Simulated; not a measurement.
# B2W: a trial structure relaxed

Aim: relax B2W from this start, structure listed in a database for this formula (P6_3/mmc, No. 194), and see where it ends.

Program: an electronic-structure code. Level of theory: DFT r2SCAN, scalar-relativistic, plane waves, PAW. These are calculated values, not measurements.

### Step 1. The starting structure

Symmetry: P6_3/mmc, No. 194, hexagonal system. Conventional cell: a = 3.015 Å, b = 3.015 Å, c = 13.957 Å, α = 90.00°, β = 90.00°, γ = 120.00°. Around B (site symmetry 3m) lie 3 B at 1.86 Å and 4 W at 2.22 to 2.34 Å. B (site symmetry -6m2) has 3 B at 1.74 Å and 6 W at 2.36 Å as nearest neighbours. Around W (site symmetry 3m) lie 10 B at 2.22 to 2.36 Å.

As a file:

```cif
data_structure
_symmetry_space_group_name_H-M 'P 1'
_symmetry_Int_Tables_number 1
_cell_length_a 3.0152
_cell_length_b 3.0152
_cell_length_c 13.9567
_cell_angle_alpha 90.000
_cell_angle_beta 90.000
_cell_angle_gamma 120.000
_cell_volume 109.88
loop_
_atom_site_label
_atom_site_type_symbol
_atom_site_fract_x
_atom_site_fract_y
_atom_site_fract_z
_atom_site_occupancy
B1 B 0.33333 0.66667 0.52328 1
B2 B 0.66667 0.33333 0.47672 1
B3 B 0.00000 0.00000 0.25000 1
B4 B 0.33333 0.66667 0.97672 1
B5 B 0.66667 0.33333 0.25000 1
B6 B 0.66667 0.33333 0.02328 1
B7 B 0.33333 0.66667 0.75000 1
B8 B 0.00000 0.00000 0.75000 1
W1 W 0.33333 0.66667 0.13558 1
W2 W 0.66667 0.33333 0.63558 1
W3 W 0.33333 0.66667 0.36442 1
W4 W 0.66667 0.33333 0.86442 1
```

### Step 2. A first look at the start

The input, input.yaml:

```yaml
crystal:
  lattice:
    - [3.0151548991, 0.0, 0.0]
    - [-1.5075774496, 2.611200739, 0.0]
    - [0.0, 0.0, 13.9567111]
  atoms:
    - { symbol: B, position: [0.33333333, 0.66666667, 0.52328069] }
    - { symbol: B, position: [0.66666667, 0.33333333, 0.47671931] }
    - { symbol: B, position: [0.0, 0.0, 0.25] }
    - { symbol: B, position: [0.33333333, 0.66666667, 0.97671931] }
    - { symbol: B, position: [0.66666667, 0.33333333, 0.25] }
    - { symbol: B, position: [0.66666667, 0.33333333, 0.02328069] }
    - { symbol: B, position: [0.33333333, 0.66666667, 0.75] }
    - { symbol: B, position: [0.0, 0.0, 0.75] }
    - { symbol: W, position: [0.33333333, 0.66666667, 0.13557818] }
    - { symbol: W, position: [0.66666667, 0.33333333, 0.63557818] }
    - { symbol: W, position: [0.33333333, 0.66666667, 0.36442182] }
    - { symbol: W, position: [0.66666667, 0.33333333, 0.86442182] }
basis:
  ecutwfc: 500
kpoints:
  mp_grid: { grid: [6, 6, 2] }
hamiltonian:
  xc: r2scan
scf:
  occupations: { method: gaussian, width: 0.1 }
  lower_state_search: "off"
output:
  forces: true
  stress: true
  eigenvalues: true
```

Command:

```bash
> dft run input.yaml --threads 1 --pin off --max-ram 2560MiB --backend cpu --events-out ev --progress --plain --runs-dir out
```

What it wrote, shortened:

```text
Warning: RAYON_NUM_THREADS=1 ignored (pool sized by the plan → 1); use --threads N
[...]
Pseudopotentials: kind: paw
Pseudopotential: B, paw, valence charge 3, recommended cutoff 500 eV (meta_gga), B.paw
Pseudopotential: W, paw, valence charge 14, recommended cutoff 500 eV (meta_gga), W.paw
Functional definition: r2SCAN
[...]
Crystal: 12 atoms, lattice volume = 109.884 Å³
Basis set: ecut = 500 eV, 2835 PW (Γ), exchange–correlation on 96×96×432 points (64 copies of the dense FFT grid, shifted against one another)
Bands: 52, of which v1, the nominal top of the filled ones, is band 40 counted from 1 (39 counted from 0)
Symmetry: 24 space group operations
Space group: P63/mmc (ITA 194), of the structure as read, at distance tolerance 4.8e-5 Å
k-points: 14 of 72
[...]
SCF iter   1: F=-42845.301172 eV  HF=-42845.345414 eV  |F-HF|=4.42e-2  |Δ(HF+E_count)|=         —  Δρ=1.33e-2  dr2=3.92e-1  dr2_τ=1.23e0  ethr=1.77e-3  ⟨swp⟩=6.5  Hψ=3082  notcnv=0  defer=1
[...]
SCF iter   7: F=-42845.568437 eV  HF=-42845.568437 eV  |F-HF|=3.00e-9  |Δ(HF+E_count)|=   2.90e-7  Δρ=5.06e-6  dr2=3.59e-8  dr2_τ=2.33e-9  ethr=1.25e-10  ⟨swp⟩=11.4  Hψ=3537  notcnv=0
[...]
SCF converged after 7 iterations
Free energy (F): -42845.568437 eV
[...]
E sigma→0 (E₀):  -42845.555182 eV
Entropy (-TS):   -0.026510 eV (-2.209 meV/atom)
Fermi energy:    19.198501 eV
[...]
--- Forces (eV/Å), atoms counted from 1 ---
  atom   1  B      0.00000000     0.00000000    -0.05721000
  atom   2  B     -0.00000000     0.00000000     0.05721000
  atom   3  B     -0.00000000     0.00000000    -0.00000000
  atom   4  B      0.00000000     0.00000000     0.05721000
  atom   5  B      0.00000000    -0.00000000     0.00000000
  atom   6  B     -0.00000000    -0.00000000    -0.05721000
  atom   7  B     -0.00000000     0.00000000    -0.00000000
  atom   8  B      0.00000000     0.00000000     0.00000000
[...]
--- Stress (GPa, compression-positive) ---
       -1.399909       0.000000      -0.000000
        0.000000      -1.399909      -0.000000
       -0.000000       0.000000       0.806973
  P = ⅓ Tr σ = -0.6643 GPa (-6.643 kbar)
--- Band table (eV; the first three rows and the last of 14) ---
[...]
```

Run time: 9 s. Hardware: 1 thread of Intel Xeon Platinum 8488C (Sapphire Rapids), shared host; peak memory 0.7 GiB.

The probe gives pressure -0.7 GPa, largest force 0.06 eV/Å, gap on this mesh none (metal). By this gap the next run takes a mesh of 12×12×4.

(Continued in part 2 of 2.)
